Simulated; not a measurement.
# CaTl: biaxial against axial strain, part 2 of 2

The task, for CaTl: strain the cell in the xy plane and along z independently.

DFT PBEsol, scalar-relativistic, plane waves, PAW. Earlier steps stand in the parts before.

## 10. p = 0.080, q = -0.080

The input, input.yaml:

```yaml
crystal:
  lattice:
    - [4.15476, 0.0, 0.0]
    - [0.0, 4.15476, 0.0]
    - [0.0, 0.0, 3.53924]
  atoms:
    - { symbol: Ca, position: [0.0, 0.0, 0.0] }
    - { symbol: Tl, position: [0.5, 0.5, 0.5] }
basis:
  ecutwfc: 420
kpoints:
  mp_grid: { grid: [12, 12, 12] }
hamiltonian:
  xc: pbesol
scf:
  occupations: { method: gaussian, width: 0.15 }
output:
  forces: true
  stress: true
  eigenvalues: true
```

The log of the run, cut to the lines that bear on the results:

```text
Warning: RAYON_NUM_THREADS=1 ignored (pool sized by the plan → 1); use --threads N
[...]
Pseudopotentials: kind: paw
Pseudopotential: Ca, paw, valence charge 10, recommended cutoff 420 eV (normal), Ca.paw
Pseudopotential: Tl, paw, valence charge 13, recommended cutoff 420 eV (normal), Tl.paw
Functional definition: PBEsol
[...]
Crystal: 2 atoms, lattice volume = 61.094 Å³
Basis set: ecut = 420 eV, 1195 PW (Γ), exchange–correlation on 60×60×48 points (8 copies of the dense FFT grid, shifted against one another)
Bands: 16, of which v1, the nominal top of the filled ones, is band 12 counted from 1 (11 counted from 0)
Symmetry: 16 space group operations
Space group: P4/mmm (ITA 123), of the structure as read, at distance tolerance 3.9e-5 Å
k-points: 196 of 1728
[...]
SCF iter   1: F=—  HF=-13090.290714 eV  |F-HF|=—  |Δ(HF+E_count)|=         —  Δρ=3.35e-3  dr2=1.29e-2  ethr=1.77e-3  ⟨swp⟩=6.3  Hψ=17837  notcnv=0
[...]
SCF iter   7: F=-13090.287160 eV  HF=-13090.287160 eV  |F-HF|=8.22e-10  |Δ(HF+E_count)|=   1.13e-8  Δρ=1.55e-6  dr2=2.81e-9  ethr=4.35e-10  ⟨swp⟩=3.9  Hψ=8859  notcnv=0
[...]
SCF converged after 7 iterations
Free energy (F): -13090.287160 eV
[...]
E sigma→0 (E₀):  -13090.281033 eV
Entropy (-TS):   -0.012254 eV (-6.127 meV/atom)
Fermi energy:    8.322627 eV
[...]
--- Forces (eV/Å), atoms counted from 1 ---
  atom   1  Ca     0.00000000     0.00000000     0.00000000
  atom   2  Tl     0.00000000     0.00000000     0.00000000
[...]
--- Stress (GPa, compression-positive) ---
       -4.131719       0.000000       0.000000
        0.000000      -4.131719       0.000000
        0.000000       0.000000       0.507955
  P = ⅓ Tr σ = -2.5852 GPa (-25.852 kbar)
--- Band table (eV; the first three rows and the last of 196) ---
  k-point 0: bands = ["-33.1134", "-14.1713", "-14.1713", "-14.1286", "-3.1524", "-3.0115", "-2.9362", "-2.8439", "-2.8439", "0.2269", "9.4143", "9.5824", "10.3030", "10.3030", "11.9192", "12.4560"]
[...]
```

It took 8.2 s on 1 thread of an x86-64 CPU, shared host; peak memory 0.57 GiB.

## 11. At p = 0.080, q = 0.000

Edit input.yaml of step 10 so:

```diff
@@ -4,3 +4,3 @@
     - [0.0, 4.15476, 0.0]
-    - [0.0, 0.0, 3.53924]
+    - [0.0, 0.0, 3.847]
   atoms:
```

The log of the run, cut to the lines that bear on the results:

```text
Warning: RAYON_NUM_THREADS=1 ignored (pool sized by the plan → 1); use --threads N
[...]
[... 4 set-up lines as earlier in the session ...]
[...]
Crystal: 2 atoms, lattice volume = 66.407 Å³
Basis set: ecut = 420 eV, 1309 PW (Γ), exchange–correlation on 60×60×54 points (8 copies of the dense FFT grid, shifted against one another)
Bands: 16, of which v1, the nominal top of the filled ones, is band 12 counted from 1 (11 counted from 0)
[... 1 set-up line as earlier in the session ...]
Space group: P4/mmm (ITA 123), of the structure as read, at distance tolerance 4.0e-5 Å
k-points: 196 of 1728
[...]
SCF iter   1: F=—  HF=-13090.238725 eV  |F-HF|=—  |Δ(HF+E_count)|=         —  Δρ=2.94e-3  dr2=8.58e-3  ethr=1.77e-3  ⟨swp⟩=6.0  Hψ=17439  notcnv=0
[...]
SCF iter   7: F=-13090.236899 eV  HF=-13090.236899 eV  |F-HF|=8.91e-11  |Δ(HF+E_count)|=   2.98e-8  Δρ=1.23e-6  dr2=1.23e-9  ethr=4.35e-10  ⟨swp⟩=4.8  Hψ=11521  notcnv=0
[...]
SCF converged after 7 iterations
Free energy (F): -13090.236899 eV
[...]
E sigma→0 (E₀):  -13090.229575 eV
Entropy (-TS):   -0.014648 eV (-7.324 meV/atom)
Fermi energy:    7.465320 eV
[...]
--- Forces (eV/Å), atoms counted from 1 ---
  atom   1  Ca     0.00000000     0.00000000     0.00000000
  atom   2  Tl     0.00000000    -0.00000000    -0.00000000
[...]
--- Stress (GPa, compression-positive) ---
       -4.642259       0.000000       0.000000
        0.000000      -4.642259       0.000000
        0.000000       0.000000      -3.277619
  P = ⅓ Tr σ = -4.1874 GPa (-41.874 kbar)
--- Band table (eV; the first three rows and the last of 196) ---
  k-point 0: bands = ["-34.1954", "-15.2439", "-15.2439", "-15.2299", "-3.8755", "-3.8271", "-3.7435", "-3.7142", "-3.7142", "-0.3013", "8.7295", "8.7639", "9.7186", "9.7186", "10.9826", "11.0578"]
[...]
```

Run time: 8.6 s. Hardware: 1 thread of an x86-64 CPU, shared host; peak memory 0.58 GiB.

## 12. At p = 0.080, q = 0.080

Edit input.yaml of step 11 so:

```diff
@@ -4,3 +4,3 @@
     - [0.0, 4.15476, 0.0]
-    - [0.0, 0.0, 3.847]
+    - [0.0, 0.0, 4.15476]
   atoms:
```

The log of the run, cut to the lines that bear on the results:

```text
[...]
SCF converged after 7 iterations
Free energy (F): -13090.092447 eV
[...]
E sigma→0 (E₀):  -13090.083065 eV
Entropy (-TS):   -0.018764 eV (-9.382 meV/atom)
Fermi energy:    6.734816 eV
[...]
--- Forces (eV/Å), atoms counted from 1 ---
  atom   1  Ca    -0.00000000     0.00000000     0.00000000
  atom   2  Tl     0.00000000    -0.00000000    -0.00000000
[...]
--- Stress (GPa, compression-positive) ---
       -5.100976       0.000000       0.000000
        0.000000      -5.100976       0.000000
        0.000000       0.000000      -5.100976
  P = ⅓ Tr σ = -5.1010 GPa (-51.010 kbar)
--- Band table (eV; the first three rows and the last of 84) ---
  k-point 0: bands = ["-35.1541", "-16.1917", "-16.1917", "-16.1917", "-4.5339", "-4.5339", "-4.4439", "-4.4439", "-4.4439", "-0.7655", "8.0328", "8.0328", "9.2237", "9.2237", "9.2237", "9.7511"]
[...]
```

Run time: 4.6 s. Hardware: 1 thread of an x86-64 CPU, shared host; peak memory 0.51 GiB.

## 13. p = -0.080, q = -0.040

Edit input.yaml of step 12 so:

```diff
@@ -2,5 +2,5 @@
   lattice:
-    - [4.15476, 0.0, 0.0]
-    - [0.0, 4.15476, 0.0]
-    - [0.0, 0.0, 4.15476]
+    - [3.53924, 0.0, 0.0]
+    - [0.0, 3.53924, 0.0]
+    - [0.0, 0.0, 3.69312]
   atoms:
```

The log of the run, cut to the lines that bear on the results:

```text
[...]
SCF converged after 6 iterations
Free energy (F): -13090.149980 eV
[...]
E sigma→0 (E₀):  -13090.144597 eV
Entropy (-TS):   -0.010766 eV (-5.383 meV/atom)
Fermi energy:    11.876450 eV
[...]
--- Forces (eV/Å), atoms counted from 1 ---
  atom   1  Ca    -0.00000000     0.00000000     0.00000000
  atom   2  Tl     0.00000000     0.00000000     0.00000000
[...]
--- Stress (GPa, compression-positive) ---
       10.898159       0.000000       0.000000
        0.000000      10.898159       0.000000
        0.000000       0.000000       9.970804
  P = ⅓ Tr σ = 10.5890 GPa (105.890 kbar)
--- Band table (eV; the first three rows and the last of 196) ---
  k-point 0: bands = ["-28.8580", "-9.9598", "-9.9258", "-9.9258", "-0.1051", "-0.0558", "0.2934", "0.2934", "0.3281", "2.5149", "13.1421", "13.2007", "14.9724", "15.8826", "15.8826", "16.5535"]
[...]
```

Run time: 5.8 s. Hardware: 1 thread of an x86-64 CPU, shared host; peak memory 0.51 GiB.

## 14. At p = -0.080, q = 0.040

Edit input.yaml of step 13 so:

```diff
@@ -4,3 +4,3 @@
     - [0.0, 3.53924, 0.0]
-    - [0.0, 0.0, 3.69312]
+    - [0.0, 0.0, 4.00088]
   atoms:
```

The log of the run, cut to the lines that bear on the results:

```text
[...]
SCF converged after 6 iterations
Free energy (F): -13090.310909 eV
[...]
E sigma→0 (E₀):  -13090.306133 eV
Entropy (-TS):   -0.009553 eV (-4.777 meV/atom)
Fermi energy:    10.758774 eV
[...]
--- Forces (eV/Å), atoms counted from 1 ---
  atom   1  Ca    -0.00000000    -0.00000000     0.00000000
  atom   2  Tl    -0.00000000     0.00000000     0.00000000
[...]
--- Stress (GPa, compression-positive) ---
        5.761271       0.000000       0.000000
        0.000000       5.761271       0.000000
        0.000000       0.000000       3.658632
  P = ⅓ Tr σ = 5.0604 GPa (50.604 kbar)
--- Band table (eV; the first three rows and the last of 196) ---
  k-point 0: bands = ["-30.1777", "-11.2898", "-11.2187", "-11.2187", "-1.0649", "-0.9591", "-0.7022", "-0.7022", "-0.6272", "1.7693", "11.8550", "12.1213", "12.6482", "15.0548", "15.0548", "15.1469"]
[...]
```

Run time: 6.8 s. Hardware: 1 thread of an x86-64 CPU, shared host; peak memory 0.54 GiB.

## 15. Point p = -0.040, q = -0.080

Edit input.yaml of step 14 so:

```diff
@@ -2,5 +2,5 @@
   lattice:
-    - [3.53924, 0.0, 0.0]
-    - [0.0, 3.53924, 0.0]
-    - [0.0, 0.0, 4.00088]
+    - [3.69312, 0.0, 0.0]
+    - [0.0, 3.69312, 0.0]
+    - [0.0, 0.0, 3.53924]
   atoms:
```

The log of the run, cut to the lines that bear on the results:

```text
[...]
SCF converged after 6 iterations
Free energy (F): -13090.260838 eV
[...]
E sigma→0 (E₀):  -13090.255093 eV
Entropy (-TS):   -0.011491 eV (-5.745 meV/atom)
Fermi energy:    11.280245 eV
[...]
--- Forces (eV/Å), atoms counted from 1 ---
  atom   1  Ca    -0.00000000    -0.00000000     0.00000000
  atom   2  Tl     0.00000000     0.00000000     0.00000000
[...]
--- Stress (GPa, compression-positive) ---
        6.971914       0.000000       0.000000
        0.000000       6.971914       0.000000
        0.000000       0.000000       8.199000
  P = ⅓ Tr σ = 7.3809 GPa (73.809 kbar)
--- Band table (eV; the first three rows and the last of 196) ---
  k-point 0: bands = ["-29.5586", "-10.6447", "-10.6447", "-10.6159", "-0.6026", "-0.5505", "-0.2608", "-0.2249", "-0.2249", "2.1204", "12.5672", "12.5933", "14.5214", "14.5214", "15.4421", "15.7648"]
[...]
```

Run time: 5.8 s. Hardware: 1 thread of an x86-64 CPU, shared host; peak memory 0.53 GiB.

## 16. p = -0.040, q = 0.000

Edit input.yaml of step 15 so:

```diff
@@ -4,3 +4,3 @@
     - [0.0, 3.69312, 0.0]
-    - [0.0, 0.0, 3.53924]
+    - [0.0, 0.0, 3.847]
   atoms:
```

The log of the run, cut to the lines that bear on the results:

```text
Warning: RAYON_NUM_THREADS=1 ignored (pool sized by the plan → 1); use --threads N
[...]
[... 4 set-up lines as earlier in the session ...]
[...]
Crystal: 2 atoms, lattice volume = 52.470 Å³
Basis set: ecut = 420 eV, 1029 PW (Γ), exchange–correlation on 50×50×54 points (8 copies of the dense FFT grid, shifted against one another)
Bands: 16, of which v1, the nominal top of the filled ones, is band 12 counted from 1 (11 counted from 0)
[... 1 set-up line as earlier in the session ...]
Space group: P4/mmm (ITA 123), of the structure as read, at distance tolerance 3.7e-5 Å
k-points: 196 of 1728
[...]
SCF iter   1: F=—  HF=-13090.390169 eV  |F-HF|=—  |Δ(HF+E_count)|=         —  Δρ=3.11e-3  dr2=6.01e-3  ethr=1.77e-3  ⟨swp⟩=6.3  Hψ=17775  notcnv=0
[...]
SCF iter   6: F=-13090.388071 eV  HF=-13090.388071 eV  |F-HF|=8.77e-9  |Δ(HF+E_count)|=   1.26e-7  Δρ=5.99e-6  dr2=2.74e-8  ethr=4.35e-10  ⟨swp⟩=5.9  Hψ=14054  notcnv=0
[...]
SCF converged after 6 iterations
Free energy (F): -13090.388071 eV
[...]
E sigma→0 (E₀):  -13090.381615 eV
Entropy (-TS):   -0.012911 eV (-6.456 meV/atom)
Fermi energy:    10.163399 eV
[...]
--- Forces (eV/Å), atoms counted from 1 ---
  atom   1  Ca    -0.00000000    -0.00000000     0.00000000
  atom   2  Tl     0.00000000    -0.00000000     0.00000000
[...]
--- Stress (GPa, compression-positive) ---
        2.749180       0.000000       0.000000
        0.000000       2.749180       0.000000
        0.000000       0.000000       2.164599
  P = ⅓ Tr σ = 2.5543 GPa (25.543 kbar)
--- Band table (eV; the first three rows and the last of 196) ---
  k-point 0: bands = ["-30.8711", "-11.9548", "-11.9339", "-11.9339", "-1.5263", "-1.4869", "-1.2517", "-1.2517", "-1.2295", "1.4022", "11.4560", "11.5150", "12.9149", "13.7163", "13.7163", "14.4658"]
[...]
```

Wall time 8.3 s (1 thread of an x86-64 CPU, shared host); peak memory 0.54 GiB.

## 17. At p = -0.040, q = 0.080

Edit input.yaml of step 16 so:

```diff
@@ -4,3 +4,3 @@
     - [0.0, 3.69312, 0.0]
-    - [0.0, 0.0, 3.847]
+    - [0.0, 0.0, 4.15476]
   atoms:
```

The log of the run, cut to the lines that bear on the results:

```text
Warning: RAYON_NUM_THREADS=1 ignored (pool sized by the plan → 1); use --threads N
[...]
[... 4 set-up lines as earlier in the session ...]
[...]
Crystal: 2 atoms, lattice volume = 56.667 Å³
Basis set: ecut = 420 eV, 1117 PW (Γ), exchange–correlation on 50×50×60 points (8 copies of the dense FFT grid, shifted against one another)
Bands: 16, of which v1, the nominal top of the filled ones, is band 12 counted from 1 (11 counted from 0)
[... 1 set-up line as earlier in the session ...]
Space group: P4/mmm (ITA 123), of the structure as read, at distance tolerance 3.8e-5 Å
k-points: 196 of 1728
[...]
SCF iter   1: F=—  HF=-13090.394451 eV  |F-HF|=—  |Δ(HF+E_count)|=         —  Δρ=3.11e-3  dr2=7.40e-3  ethr=1.77e-3  ⟨swp⟩=6.2  Hψ=17753  notcnv=0
[...]
SCF iter   7: F=-13090.392369 eV  HF=-13090.392369 eV  |F-HF|=3.72e-9  |Δ(HF+E_count)|=   4.16e-8  Δρ=2.13e-6  dr2=6.29e-9  ethr=4.35e-10  ⟨swp⟩=4.7  Hψ=11716  notcnv=0
[...]
SCF converged after 7 iterations
Free energy (F): -13090.392369 eV
[...]
E sigma→0 (E₀):  -13090.387468 eV
Entropy (-TS):   -0.009802 eV (-4.901 meV/atom)
Fermi energy:    9.218575 eV
[...]
--- Forces (eV/Å), atoms counted from 1 ---
  atom   1  Ca    -0.00000000     0.00000000     0.00000000
  atom   2  Tl     0.00000000     0.00000000     0.00000000
[...]
--- Stress (GPa, compression-positive) ---
        0.057298       0.000000       0.000000
        0.000000       0.057298       0.000000
        0.000000       0.000000      -1.763139
  P = ⅓ Tr σ = -0.5495 GPa (-5.495 kbar)
--- Band table (eV; the first three rows and the last of 196) ---
  k-point 0: bands = ["-32.0318", "-13.1174", "-13.0739", "-13.0739", "-2.3639", "-2.2823", "-2.1123", "-2.1123", "-2.0614", "0.7824", "10.3160", "10.5855", "10.9165", "13.0412", "13.0412", "13.2436"]
[...]
```

It took 8.4 s on 1 thread of an x86-64 CPU, shared host; peak memory 0.56 GiB.

## 18. The scan collected

Energy above the undisturbed cell in meV/atom; points alike by symmetry are filled in, and a dash was not computed:

```
 p \ q  -0.080  -0.040  0.000  0.040  0.080
-0.080   203.6   131.3   81.6   50.9   36.7
-0.040    75.9       –   12.3      –   10.1
 0.000    21.0       –    0.0      –   30.2
 0.040       –       –      –      –      –
 0.080    62.7       –   87.9      –  160.1
```

Pressure in GPa:

| p \ q | -0.080 | -0.040 | 0.000 | 0.040 | 0.080 |
| --- | --- | --- | --- | --- | --- |
| -0.080 | 14.3 | 10.6 | 7.6 | 5.1 | 3.0 |
| -0.040 | 7.4 | – | 2.6 | – | -0.5 |
| 0.000 | 2.7 | – | -0.7 | – | -2.8 |
| 0.040 | – | – | – | – | – |
| 0.080 | -2.6 | – | -4.2 | – | -5.1 |

## 19. Outcome

The summary covers parts 1 to 2.

```
                         quantity                                        value
                    highest point  203.6 meV/atom at (p, q) = (-0.080, -0.080)
lowest point away from the origin             10.1 meV/atom at (-0.040, 0.080)
```

What this shows: The undisturbed cell is the lowest computed point. At |p| = |q| = 0.080, points where p and q have the same sign cost 181.8 meV/atom on average, those of opposite sign 49.7: stretching in the plane is cheaper with a contraction along z. Spin-orbit coupling is left out for Tl.
